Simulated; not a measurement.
# C₄H₁₂Sn: Born-Oppenheimer dynamics

What does C₄H₁₂Sn do in its first 50 fs at constant energy, with the temperature set to 500 K?

Method: revPBE/def2-SVP; program: unnamed code, Gaussian basis.

**1. The geometry**

The structure was relaxed beforehand with PBE0-D4 in a triple-zeta def2 set. Sn takes the def2 core potential; no spin-orbit term is included.

SMILES `C[CH2][SnH2][CH2]C`, 17 atoms, charge 0, spin multiplicity 1.

Atoms are counted from 1 here; the program's logs count them from 0.

Bond lengths: C1–C2 1.522 Å, C1–H6 1.095 Å, C1–H7 1.093 Å, C1–H8 1.094 Å, C2–Sn3 2.154 Å, C2–H9 1.093 Å, C2–H10 1.093 Å, Sn3–C4 2.154 Å, Sn3–H11 1.717 Å, Sn3–H12 1.717 Å, C4–C5 1.522 Å, C4–H13 1.093 Å, C4–H14 1.093 Å, C5–H15 1.095 Å, C5–H16 1.093 Å, C5–H17 1.094 Å. Angles: C2–C1–H6 111.6°, C2–C1–H7 111.7°, C2–C1–H8 111.8°, H6–C1–H7 107.2°, H6–C1–H8 107.1°, H7–C1–H8 107.1°, C1–C2–Sn3 112.8°, C1–C2–H9 111.0°, C1–C2–H10 110.9°, Sn3–C2–H9 107.8°, Sn3–C2–H10 107.3°, H9–C2–H10 106.6°, C2–Sn3–C4 108.6°, C2–Sn3–H11 110.2°, C2–Sn3–H12 109.5°, C4–Sn3–H11 109.5°, C4–Sn3–H12 110.3°, H11–Sn3–H12 108.7° and more.

Geometry (Å):

```xyz
17
C4H12Sn
C     0.7144    1.2464   -1.7237
C     1.3990    0.9915   -0.3884
Sn    1.0158   -0.9835    0.3823
C    -1.1159   -1.2707    0.5050
C    -1.8109   -0.1861    1.3158
H     0.9142    2.2572   -2.0932
H     1.0553    0.5478   -2.4926
H    -0.3716    1.1396   -1.6496
H     2.4815    1.1135   -0.4728
H     1.0619    1.7069    0.3665
H     1.7084   -1.1567    1.9435
H     1.7138   -2.1523   -0.6634
H    -1.5004   -1.3009   -0.5179
H    -1.2959   -2.2586    0.9357
H    -2.8928   -0.3461    1.3600
H    -1.4463   -0.1552    2.3462
H    -1.6497    0.8069    0.8868
```

**2. The run**

File in.yaml:

```yaml
crystal:
  periodic: [false, false, false]
  atoms:
    - {symbol: C, position_ang: [0.714369, 1.246426, -1.723680]}
    - {symbol: C, position_ang: [1.398986, 0.991536, -0.388373]}
    - {symbol: Sn, position_ang: [1.015826, -0.983477, 0.382326]}
    - {symbol: C, position_ang: [-1.115884, -1.270684, 0.505040]}
    - {symbol: C, position_ang: [-1.810933, -0.186115, 1.315817]}
    - {symbol: H, position_ang: [0.914188, 2.257163, -2.093174]}
    - {symbol: H, position_ang: [1.055301, 0.547754, -2.492605]}
    - {symbol: H, position_ang: [-0.371566, 1.139607, -1.649596]}
    - {symbol: H, position_ang: [2.481532, 1.113463, -0.472837]}
    - {symbol: H, position_ang: [1.061934, 1.706892, 0.366491]}
    - {symbol: H, position_ang: [1.708414, -1.156703, 1.943464]}
    - {symbol: H, position_ang: [1.713822, -2.152253, -0.663437]}
    - {symbol: H, position_ang: [-1.500393, -1.300884, -0.517878]}
    - {symbol: H, position_ang: [-1.295883, -2.258646, 0.935677]}
    - {symbol: H, position_ang: [-2.892819, -0.346137, 1.359994]}
    - {symbol: H, position_ang: [-1.446342, -0.155250, 2.346238]}
    - {symbol: H, position_ang: [-1.649650, 0.806907, 0.886834]}
basis:
  gaussian: {orbitals: def2-SVP}
hamiltonian: {xc: {name: revPBE}}
md: {timestep: 1 fs, n_steps: 50, ensemble: nve, temperature: 500, initial_velocities: maxwell_boltzmann, seed: 386}
```

Command:

```console
$ dft run in.yaml --threads 4 --pin off --events-out ev --progress --plain --max-ram 11315MiB
```

Log:

```text
Functional definition: revPBE
  name "revPBE"
  cite "Zhang & Yang, Phys. Rev. Lett. 80, 890 (1998) doi:10.1103/PhysRevLett.80.890"
  cite "Perdew, Burke & Ernzerhof, Phys. Rev. Lett. 77, 3865 (1996) doi:10.1103/PhysRevLett.77.3865"
  parameter kappa = 1.245
  parameter beta = 0.06672455060314922
  exchange = pbe_x(kappa = kappa, mu = beta*pi^2/3)
  correlation = pbe_c(beta = beta)
1619 factors; their error is unknown
mean field evaluation 1: about -10153.4055 eV, gradient 8.2e1 eV
mean field evaluation 2: about -10115.8214 eV, gradient 1.4e2 eV
mean field evaluation 4: about -10171.2151 eV, gradient 6.7e0 eV
mean field evaluation 8: about -10171.3420 eV, gradient 3.6e-1 eV
mean field evaluation 16: about -10171.2881 eV, gradient 4.4e-4 eV
mean field -10171.28805309 eV, -373.7879416044 hartree, gradient 1.2e-5 eV, S^2 0.000000; 0 other end points of the search recorded, 0 dependent functions left out
the calculation of the forces begins
reference -10171.28810892 eV, -373.7879436563 hartree; 29, 29 occupied and 113, 113 virtual orbitals, 1619 factors
md step     0: t =     0.00 fs  T =   500.0 K  F+E_penalty+E_count = -10171.28805309 eV  E_kin = 0.969450 eV  conserved = -10170.31860310 eV  (30 SCF iters)
these checks for a lower state are left out or cut short: starts, cluster_reference, orbital_swaps, neighbouring_geometries, increment
1619 factors; their error is unknown
mean field -10171.24020734 eV, -373.7861833056 hartree, gradient 1.6e-5 eV, S^2 0.000000; 0 other end points of the search recorded, 0 dependent functions left out
the calculation of the forces begins
reference -10171.24026296 eV, -373.7861853494 hartree; 29, 29 occupied and 113, 113 virtual orbitals, 1619 factors
md step     1: t =     1.00 fs  T =   476.4 K  F+E_penalty+E_count = -10171.24020734 eV  E_kin = 0.923664 eV  conserved = -10170.31654320 eV  (30 SCF iters)
these checks for a lower state are left out or cut short: starts, cluster_reference, orbital_swaps, neighbouring_geometries, increment
1619 factors; their error is unknown
mean field evaluation 32: about -10171.0756 eV, gradient 1.8e-3 eV
mean field -10171.07564898 eV, -373.7801358974 hartree, gradient 1.6e-5 eV, S^2 0.000000; 0 other end points of the search recorded, 0 dependent functions left out
the calculation of the forces begins
reference -10171.07570433 eV, -373.7801379316 hartree; 29, 29 occupied and 113, 113 virtual orbitals, 1619 factors
md step     2: t =     2.00 fs  T =   395.4 K  F+E_penalty+E_count = -10171.07564898 eV  E_kin = 0.766559 eV  conserved = -10170.30909045 eV  (30 SCF iters)
[... from here on, the SCF cycles and remarks between the steps are left out ...]
md step     3: t =     3.00 fs  T =   308.0 K  F+E_penalty+E_count = -10170.90208012 eV  E_kin = 0.597087 eV  conserved = -10170.30499336 eV  (30 SCF iters)
md step     4: t =     4.00 fs  T =   248.7 K  F+E_penalty+E_count = -10170.78644942 eV  E_kin = 0.482128 eV  conserved = -10170.30432122 eV  (30 SCF iters)
md step     5: t =     5.00 fs  T =   224.4 K  F+E_penalty+E_count = -10170.74053078 eV  E_kin = 0.435099 eV  conserved = -10170.30543146 eV  (30 SCF iters)
md step     6: t =     6.00 fs  T =   224.3 K  F+E_penalty+E_count = -10170.74343891 eV  E_kin = 0.434842 eV  conserved = -10170.30859724 eV  (30 SCF iters)
md step     7: t =     7.00 fs  T =   225.8 K  F+E_penalty+E_count = -10170.74835254 eV  E_kin = 0.437799 eV  conserved = -10170.31055366 eV  (30 SCF iters)
md step     8: t =     8.00 fs  T =   219.8 K  F+E_penalty+E_count = -10170.73317773 eV  E_kin = 0.426243 eV  conserved = -10170.30693472 eV  (30 SCF iters)
md step     9: t =     9.00 fs  T =   232.6 K  F+E_penalty+E_count = -10170.75362660 eV  E_kin = 0.450991 eV  conserved = -10170.30263599 eV  (30 SCF iters)
md step    10: t =    10.00 fs  T =   288.7 K  F+E_penalty+E_count = -10170.86699823 eV  E_kin = 0.559797 eV  conserved = -10170.30720077 eV  (30 SCF iters)
md step    11: t =    11.00 fs  T =   356.6 K  F+E_penalty+E_count = -10171.00713975 eV  E_kin = 0.691453 eV  conserved = -10170.31568632 eV  (29 SCF iters)
md step    12: t =    12.00 fs  T =   380.0 K  F+E_penalty+E_count = -10171.05321091 eV  E_kin = 0.736744 eV  conserved = -10170.31646730 eV  (30 SCF iters)
md step    13: t =    13.00 fs  T =   349.6 K  F+E_penalty+E_count = -10170.98890163 eV  E_kin = 0.677922 eV  conserved = -10170.31098008 eV  (31 SCF iters)
md step    14: t =    14.00 fs  T =   300.5 K  F+E_penalty+E_count = -10170.88996682 eV  E_kin = 0.582566 eV  conserved = -10170.30740051 eV  (30 SCF iters)
md step    15: t =    15.00 fs  T =   261.9 K  F+E_penalty+E_count = -10170.81406464 eV  E_kin = 0.507817 eV  conserved = -10170.30624723 eV  (31 SCF iters)
md step    16: t =    16.00 fs  T =   244.2 K  F+E_penalty+E_count = -10170.78008285 eV  E_kin = 0.473431 eV  conserved = -10170.30665217 eV  (31 SCF iters)
md step    17: t =    17.00 fs  T =   241.3 K  F+E_penalty+E_count = -10170.77767608 eV  E_kin = 0.467927 eV  conserved = -10170.30974927 eV  (31 SCF iters)
md step    18: t =    18.00 fs  T =   231.0 K  F+E_penalty+E_count = -10170.76054355 eV  E_kin = 0.447969 eV  conserved = -10170.31257484 eV  (31 SCF iters)
md step    19: t =    19.00 fs  T =   198.6 K  F+E_penalty+E_count = -10170.69440694 eV  E_kin = 0.385058 eV  conserved = -10170.30934850 eV  (30 SCF iters)
md step    20: t =    20.00 fs  T =   170.3 K  F+E_penalty+E_count = -10170.63288115 eV  E_kin = 0.330180 eV  conserved = -10170.30270137 eV  (32 SCF iters)
md step    21: t =    21.00 fs  T =   189.2 K  F+E_penalty+E_count = -10170.67054196 eV  E_kin = 0.366805 eV  conserved = -10170.30373697 eV  (31 SCF iters)
md step    22: t =    22.00 fs  T =   248.2 K  F+E_penalty+E_count = -10170.79293147 eV  E_kin = 0.481254 eV  conserved = -10170.31167752 eV  (31 SCF iters)
md step    23: t =    23.00 fs  T =   296.0 K  F+E_penalty+E_count = -10170.88851581 eV  E_kin = 0.573851 eV  conserved = -10170.31466441 eV  (31 SCF iters)
md step    24: t =    24.00 fs  T =   308.2 K  F+E_penalty+E_count = -10170.90899098 eV  E_kin = 0.597574 eV  conserved = -10170.31141699 eV  (31 SCF iters)
md step    25: t =    25.00 fs  T =   302.0 K  F+E_penalty+E_count = -10170.89463680 eV  E_kin = 0.585571 eV  conserved = -10170.30906610 eV  (31 SCF iters)
md step    26: t =    26.00 fs  T =   296.7 K  F+E_penalty+E_count = -10170.88305564 eV  E_kin = 0.575309 eV  conserved = -10170.30774681 eV  (30 SCF iters)
md step    27: t =    27.00 fs  T =   302.9 K  F+E_penalty+E_count = -10170.89435899 eV  E_kin = 0.587244 eV  conserved = -10170.30711521 eV  (31 SCF iters)
md step    28: t =    28.00 fs  T =   321.4 K  F+E_penalty+E_count = -10170.93277325 eV  E_kin = 0.623237 eV  conserved = -10170.30953594 eV  (31 SCF iters)
md step    29: t =    29.00 fs  T =   334.0 K  F+E_penalty+E_count = -10170.96070528 eV  E_kin = 0.647618 eV  conserved = -10170.31308680 eV  (31 SCF iters)
md step    30: t =    30.00 fs  T =   319.1 K  F+E_penalty+E_count = -10170.93055287 eV  E_kin = 0.618683 eV  conserved = -10170.31186995 eV  (31 SCF iters)
md step    31: t =    31.00 fs  T =   288.5 K  F+E_penalty+E_count = -10170.86524503 eV  E_kin = 0.559366 eV  conserved = -10170.30587948 eV  (31 SCF iters)
md step    32: t =    32.00 fs  T =   281.6 K  F+E_penalty+E_count = -10170.85041669 eV  E_kin = 0.545961 eV  conserved = -10170.30445600 eV  (31 SCF iters)
md step    33: t =    33.00 fs  T =   307.7 K  F+E_penalty+E_count = -10170.90676210 eV  E_kin = 0.596694 eV  conserved = -10170.31006817 eV  (30 SCF iters)
md step    34: t =    34.00 fs  T =   332.3 K  F+E_penalty+E_count = -10170.95758498 eV  E_kin = 0.644213 eV  conserved = -10170.31337174 eV  (30 SCF iters)
md step    35: t =    35.00 fs  T =   330.2 K  F+E_penalty+E_count = -10170.95166464 eV  E_kin = 0.640144 eV  conserved = -10170.31152075 eV  (31 SCF iters)
md step    36: t =    36.00 fs  T =   309.0 K  F+E_penalty+E_count = -10170.90876157 eV  E_kin = 0.599198 eV  conserved = -10170.30956363 eV  (31 SCF iters)
md step    37: t =    37.00 fs  T =   284.9 K  F+E_penalty+E_count = -10170.85985186 eV  E_kin = 0.552364 eV  conserved = -10170.30748751 eV  (31 SCF iters)
md step    38: t =    38.00 fs  T =   273.9 K  F+E_penalty+E_count = -10170.83667212 eV  E_kin = 0.530985 eV  conserved = -10170.30568738 eV  (30 SCF iters)
md step    39: t =    39.00 fs  T =   286.3 K  F+E_penalty+E_count = -10170.86220210 eV  E_kin = 0.555041 eV  conserved = -10170.30716153 eV  (30 SCF iters)
md step    40: t =    40.00 fs  T =   310.5 K  F+E_penalty+E_count = -10170.91298197 eV  E_kin = 0.602013 eV  conserved = -10170.31096850 eV  (30 SCF iters)
md step    41: t =    41.00 fs  T =   321.8 K  F+E_penalty+E_count = -10170.93576439 eV  E_kin = 0.623964 eV  conserved = -10170.31180076 eV  (30 SCF iters)
md step    42: t =    42.00 fs  T =   316.5 K  F+E_penalty+E_count = -10170.92170452 eV  E_kin = 0.613754 eV  conserved = -10170.30795062 eV  (30 SCF iters)
md step    43: t =    43.00 fs  T =   319.0 K  F+E_penalty+E_count = -10170.92473107 eV  E_kin = 0.618479 eV  conserved = -10170.30625166 eV  (31 SCF iters)
md step    44: t =    44.00 fs  T =   339.1 K  F+E_penalty+E_count = -10170.96796005 eV  E_kin = 0.657548 eV  conserved = -10170.31041246 eV  (31 SCF iters)
md step    45: t =    45.00 fs  T =   351.4 K  F+E_penalty+E_count = -10170.99506779 eV  E_kin = 0.681302 eV  conserved = -10170.31376627 eV  (31 SCF iters)
md step    46: t =    46.00 fs  T =   332.4 K  F+E_penalty+E_count = -10170.95699425 eV  E_kin = 0.644436 eV  conserved = -10170.31255799 eV  (32 SCF iters)
md step    47: t =    47.00 fs  T =   286.6 K  F+E_penalty+E_count = -10170.86600969 eV  E_kin = 0.555734 eV  conserved = -10170.31027582 eV  (32 SCF iters)
md step    48: t =    48.00 fs  T =   232.1 K  F+E_penalty+E_count = -10170.75721668 eV  E_kin = 0.449936 eV  conserved = -10170.30728096 eV  (32 SCF iters)
md step    49: t =    49.00 fs  T =   191.5 K  F+E_penalty+E_count = -10170.67583663 eV  E_kin = 0.371320 eV  conserved = -10170.30451692 eV  (32 SCF iters)
these checks for a lower state are left out or cut short: starts, cluster_reference, orbital_swaps, neighbouring_geometries, increment
1619 factors; their error is unknown
mean field -10170.65933199 eV, -373.7648365300 hartree, gradient 8.1e-6 eV, S^2 0.000000; 0 other end points of the search recorded, 0 dependent functions left out
the calculation of the forces begins
reference -10170.65938895 eV, -373.7648386232 hartree; 29, 29 occupied and 113, 113 virtual orbitals, 1619 factors
1619 factors; their error is unknown
mean field evaluation 416: about -10109.3283 eV, gradient 1.4e2 eV
mean field -10170.65933199 eV, -373.7648365300 hartree, gradient 1.7e-5 eV, S^2 0.000000; 1 other end points of the search recorded, 0 dependent functions left out
the calculation of the forces begins
reference -10170.65938895 eV, -373.7648386232 hartree; 29, 29 occupied and 113, 113 virtual orbitals, 1619 factors
md step    50: t =    50.00 fs  T =   182.5 K  F+E_penalty+E_count = -10170.65933199 eV  E_kin = 0.353876 eV  conserved = -10170.30545626 eV  (30 SCF iters)
Total energy: -10170.65938895 eV, -373.7648386232 hartree
Atom 0 at     0.661100     1.419524    -1.745727 Å, force     0.896420     1.230082    -1.056947 eV/Å
Atom 1 at     1.625204     1.051611    -0.614669 Å, force     0.119383    -1.067983     2.358838 eV/Å
Atom 2 at     1.009508    -0.997030     0.403264 Å, force     1.373291     0.873920    -0.670656 eV/Å
Atom 3 at    -1.110948    -1.297215     0.551305 Å, force    -0.113882    -0.356851    -1.337945 eV/Å
Atom 4 at    -1.935565    -0.255522     1.323668 Å, force    -1.697500    -0.859642     0.258053 eV/Å
Atom 5 at     1.094132     2.338132    -2.289676 Å, force    -0.437994    -0.659776     0.375708 eV/Å
Atom 6 at     0.653037     0.630340    -2.564498 Å, force    -0.462658     0.445877     0.727740 eV/Å
Atom 7 at    -0.374972     1.775469    -1.410081 Å, force     0.915019    -0.812484    -0.244905 eV/Å
Atom 8 at     2.708115     0.744317    -0.786139 Å, force    -0.914288     0.622775    -0.683458 eV/Å
Atom 9 at     1.667435     1.785404     0.274634 Å, force    -0.226487    -0.598897    -1.112796 eV/Å
Atom 10 at     1.482612    -1.048523     2.078484 Å, force     0.289706    -0.021459     0.057411 eV/Å
Atom 11 at     1.931369    -2.257103    -0.560656 Å, force    -0.576217     0.492836     0.521782 eV/Å
Atom 12 at    -1.442874    -1.367077    -0.554275 Å, force     0.060521    -0.167755     1.355648 eV/Å
Atom 13 at    -1.105045    -2.323318     1.026909 Å, force    -0.574626     0.571412    -0.342559 eV/Å
Atom 14 at    -3.016282    -0.646734     1.215402 Å, force     0.816041     0.690097     0.303697 eV/Å
Atom 15 at    -1.747359    -0.268139     2.437711 Å, force     0.147555     0.203551    -0.663689 eV/Å
Atom 16 at    -1.962168     0.799999     0.929821 Å, force     0.385716    -0.585700     0.154078 eV/Å
Dipole moment:    -0.208897     0.096867    -0.063478 e Å
```

Run time: 97 s. Hardware: 4 threads of Arm Neoverse V1, shared host.

**3. The trajectory**

Every 4 steps, with energies from the start:

```
time (fs)  T (K)  potential (meV)  conserved (meV)  C2–Sn3 (Å)
      0.0    500              0.0             0.00       2.154
      4.0    249            501.6            14.28       2.095
      8.0    220            554.9            11.67       2.075
     12.0    380            234.8             2.14       2.095
     16.0    244            508.0            11.95       2.137
     20.0    170            655.2            15.90       2.183
     24.0    308            379.1             7.19       2.213
     28.0    321            355.3             9.07       2.229
     32.0    282            437.6            14.15       2.249
     36.0    309            379.3             9.04       2.273
     40.0    310            375.1             7.63       2.312
     44.0    339            320.1             8.19       2.353
     48.0    232            530.8            11.32       2.370
```

Positions (Å) and forces (eV/Å) at 50.0 fs:

```xyz
17

C     0.661    1.420   -1.746    0.896    1.230   -1.057
C     1.625    1.052   -0.615    0.119   -1.068    2.359
Sn    1.010   -0.997    0.403    1.373    0.874   -0.671
C    -1.111   -1.297    0.551   -0.114   -0.357   -1.338
C    -1.936   -0.256    1.324   -1.698   -0.860    0.258
H     1.094    2.338   -2.290   -0.438   -0.660    0.376
H     0.653    0.630   -2.564   -0.463    0.446    0.728
H    -0.375    1.775   -1.410    0.915   -0.812   -0.245
H     2.708    0.744   -0.786   -0.914    0.623   -0.683
H     1.667    1.785    0.275   -0.226   -0.599   -1.113
H     1.483   -1.049    2.078    0.290   -0.021    0.057
H     1.931   -2.257   -0.561   -0.576    0.493    0.522
H    -1.443   -1.367   -0.554    0.061   -0.168    1.356
H    -1.105   -2.323    1.027   -0.575    0.571   -0.343
H    -3.016   -0.647    1.215    0.816    0.690    0.304
H    -1.747   -0.268    2.438    0.148    0.204   -0.664
H    -1.962    0.800    0.930    0.386   -0.586    0.154
```

**4. Outcome**

| quantity | value |
| --- | --- |
| length | 50 steps of 1.0 fs |
| temperature, first and last frame | 500, 183 K |
| temperature, second half | mean 298 K, from 183 to 351 K |
| swing of the potential | 655 meV |
| largest change of the conserved energy | 15.97 meV |
| range of C2–Sn3 | 2.075 to 2.370 Å |

What this shows: The conserved energy moves by 15.97 meV, 2.4 % of the potential's swing, so the step is short enough for this stretch. C2–Sn3 swings most, by 0.29 Å; no bond breaks. A run of 50 fs gives no averages.
